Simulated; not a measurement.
**Ti (Titanium) (101): surface energy and levels**

Aim: for Ti (Titanium), cut the (101) surface, relax it and get its surface energy and levels.

Computed with an electronic-structure code (DFT PBE, scalar-relativistic, plane waves, PAW, unless a step's input says otherwise).

1 further run of the same task is left out (set aside as unsound or not needed).

### 1 Starting point

The structure is hexagonal, space group P6_3/mmc (No. 194). The conventional cell has a = 2.939 Å, b = 2.939 Å, c = 4.650 Å, α = 90.00°, β = 90.00°, γ = 120.00°. Around Ti (site symmetry -6m2) lie 12 Ti at 2.88 to 2.94 Å.

As a file:

```
Ti
1.0
     2.93858    0.00000    0.00000
    -1.46929    2.54489    0.00000
     0.00000    0.00000    4.65043
Ti
2
Direct
  0.33333 0.66667 0.25000
  0.66667 0.33333 0.75000
```

This cell was relaxed beforehand with the same method: volume 17.39 Å³/atom, gap on the mesh none (metal).

### 2 Bulk reference on the slab's mesh

input.yaml

```yaml
crystal:
  lattice:
    - [2.9385821063, 0.0, 0.0]
    - [-1.4692910532, 5.3012188749, 0.0]
    - [1.4692910532, 1.2216904733, 2.232469705]
  atoms:
    - { symbol: Ti, position: [0.0833333333, 0.75, 0.5833333333] }
    - { symbol: Ti, position: [0.9166666667, 0.25, 0.4166666667] }
basis:
  ecutwfc: 420
kpoints:
  mp_grid: { grid: [12, 7, 15] }
hamiltonian:
  xc: pbe
scf:
  occupations: { method: gaussian, width: 0.1 }
output:
  forces: true
  stress: true
  eigenvalues: true
```

Command:

```console
$ dft run input.yaml --threads 1 --pin off --max-ram 2560MiB --backend cpu --events-out ev --progress --plain --runs-dir out
```

The log of the run, shortened:

```text
[...]
SCF converged after 6 iterations
Free energy (F): -4999.338532 eV
[...]
E sigma→0 (E₀):  -4999.333581 eV
Entropy (-TS):   -0.009903 eV (-4.951 meV/atom)
Fermi energy:    13.370965 eV
[...]
--- Forces (eV/Å), atoms counted from 1 ---
  atom   1  Ti    -0.00013132    -0.00135257    -0.00083369
  atom   2  Ti     0.00013132     0.00135257     0.00083369
[...]
--- Stress (GPa, compression-positive) ---
       -0.052655      -0.004738       0.009281
       -0.004738       0.033506       0.035898
        0.009281       0.035898       0.093308
  P = ⅓ Tr σ = 0.0247 GPa (0.247 kbar)
--- Band table (eV; the first three rows and the last of 631) ---
  k-point 0: bands = ["-43.4549", "-43.3169", "-20.0605", "-19.4177", "-19.4174", "-19.3502", "-19.3163", "-19.3160", "7.1801", "10.6824", "14.1286", "14.1384", "14.1386", "14.2575", "14.6388", "14.6391"]
[...]
```

Run time: 16 s. Hardware: 1 thread of Arm Neoverse V1, shared host; peak memory 0.55 GiB.

Bulk reference and slab share their plane, in-plane mesh and smearing. Its energy with the smearing taken to zero: -2499.6668 eV/atom.

### 3 The (101) slab

Miller indices refer to the conventional cell of the relaxed bulk, P6_3/mmc (No. 194): a = 2.939 Å, b = 2.939 Å, c = 4.650 Å, α = 90.00°, β = 90.00°, γ = 120.00°.

Cut from the relaxed bulk: a (101) slab, 11.5 Å thick as cut, with 15 Å of vacuum; its outer planes are Ti (top) and Ti (bottom).

The slab as cut. Its planes from the bottom up:

| plane | atoms per cell | height over the lowest (Å) |
| --- | --- | --- |
| 1 | Ti | 0.00 |
| 2 | Ti | 0.37 |
| 3 | Ti | 2.23 |
| 4 | Ti | 2.60 |
| 5 | Ti | 4.46 |
| 6 | Ti | 4.84 |
| 7 | Ti | 6.70 |
| 8 | Ti | 7.07 |
| 9 | Ti | 8.93 |
| 10 | Ti | 9.30 |
| 11 | Ti | 11.16 |
| 12 | Ti | 11.53 |

### 4 The slab as cut, atoms at the bulk's places

A dipole layer in the vacuum cancels the field that periodic copies would set up if the slab's two faces differ.

input.yaml

```yaml
crystal:
  lattice:
    - [2.9385821063, 0.0, 0.0]
    - [-1.4692910532, 5.3012188749, 0.0]
    - [0.0, 0.0, 26.5344268094]
  atoms:
    - { symbol: Ti, position: [0.7882387015, 0.5764774029, 0.2826516681] }
    - { symbol: Ti, position: [0.0574432546, 0.1148865091, 0.2966741411] }
    - { symbol: Ti, position: [0.4034660201, 0.8069320403, 0.3667865063] }
    - { symbol: Ti, position: [0.6726705732, 0.3453411465, 0.3808089793] }
    - { symbol: Ti, position: [0.0186933388, 0.0373866776, 0.4509213444] }
    - { symbol: Ti, position: [0.2878978919, 0.5757957838, 0.4649438174] }
    - { symbol: Ti, position: [0.6339206575, 0.267841315, 0.5350561826] }
    - { symbol: Ti, position: [0.9031252106, 0.8062504212, 0.5490786556] }
    - { symbol: Ti, position: [0.2491479762, 0.4982959523, 0.6191910207] }
    - { symbol: Ti, position: [0.5183525293, 0.0367050585, 0.6332134937] }
    - { symbol: Ti, position: [0.8643752948, 0.7287505897, 0.7033258589] }
    - { symbol: Ti, position: [0.1335798479, 0.2671596959, 0.7173483319] }
basis:
  ecutwfc: 420
kpoints:
  mp_grid: { grid: [12, 7, 1] }
hamiltonian:
  xc: pbe
scf:
  occupations: { method: gaussian, width: 0.1 }
output:
  forces: true
  stress: true
  eigenvalues: true
efield:
  axis: 3
  dipole_correction: true
```

Command:

```console
$ dft run input.yaml --threads 1 --pin off --max-ram 2560MiB --backend cpu --events-out ev --progress --plain --runs-dir out
```

The log of the run, shortened:

```text
Warning: crystal.symmetry: narrowed to the stabiliser of the k-point mesh — unitary ops 2 → 1; excluded 1 operation that carries a point of the 12×7×1 mesh (shift [0, 0, 0]) off the mesh (the run samples exactly the mesh kpoints.mp_grid names, as under crystal.symmetry.detect: false, and [...]
Warning: RAYON_NUM_THREADS=1 ignored (pool sized by the plan → 1); use --threads N
[...]
Pseudopotentials: kind: paw
Pseudopotential: Ti, paw, valence charge 12, recommended cutoff 420 eV (normal), Ti.paw
Functional definition: PBE
[...]
Crystal: 12 atoms, lattice volume = 413.355 Å³
Basis set: ecut = 420 eV, 8065 PW (Γ), exchange–correlation on 40×80×360 points (8 copies of the dense FFT grid, shifted against one another)
Bands: 87, of which v1, the nominal top of the filled ones, is band 72 counted from 1 (71 counted from 0)
Symmetry: 1 space group operations
k-points: 43 of 84 (time reversal used)
[...]
SCF converged after 10 iterations
Free energy (F): -29992.169578 eV
[...]
E sigma→0 (E₀):  -29992.119212 eV
Entropy (-TS):   -0.100731 eV (-8.394 meV/atom)
Fermi energy:    4.864475 eV
Dipole field:    D = -0.000002 V/Å  (p = -0.000006 e·Å, saw-weighted, corrected)
Work function:   Φ+ = 4.0148 eV   Φ− = 4.0148 eV
Levels:          The Fermi level and band energies are counted from a zero that moves with the ramp; work functions are not
[...]
--- Forces (eV/Å), atoms counted from 1 ---
  atom   1  Ti     0.00008830    -0.12782120     0.38920164
  atom   2  Ti    -0.00037467     0.31872462     0.32230471
  atom   3  Ti    -0.00034364    -0.19683124    -0.35540289
  atom   4  Ti    -0.00013219    -0.03736456    -0.36019578
  atom   5  Ti    -0.00114657     0.07528229     0.05132431
  atom   6  Ti     0.00113346    -0.03360451    -0.04454273
  atom   7  Ti    -0.00113349     0.03360252     0.04454250
  atom   8  Ti     0.00114647    -0.07527694    -0.05131828
[...]
--- Stress (GPa, compression-positive) ---
       -2.046891      -0.000064       0.002778
       -0.000064      -1.415385      -0.182307
        0.002778      -0.182307      -1.250515
  P = ⅓ Tr σ = -1.5709 GPa (-15.709 kbar)
--- Band table (eV; the first three rows and the last of 43) ---
[...]
```

It took 4.7 min on 1 thread of Arm Neoverse V1, shared host; peak memory 1.2 GiB.

This gives work function 4.01 eV.

[end of part 1 of 2]
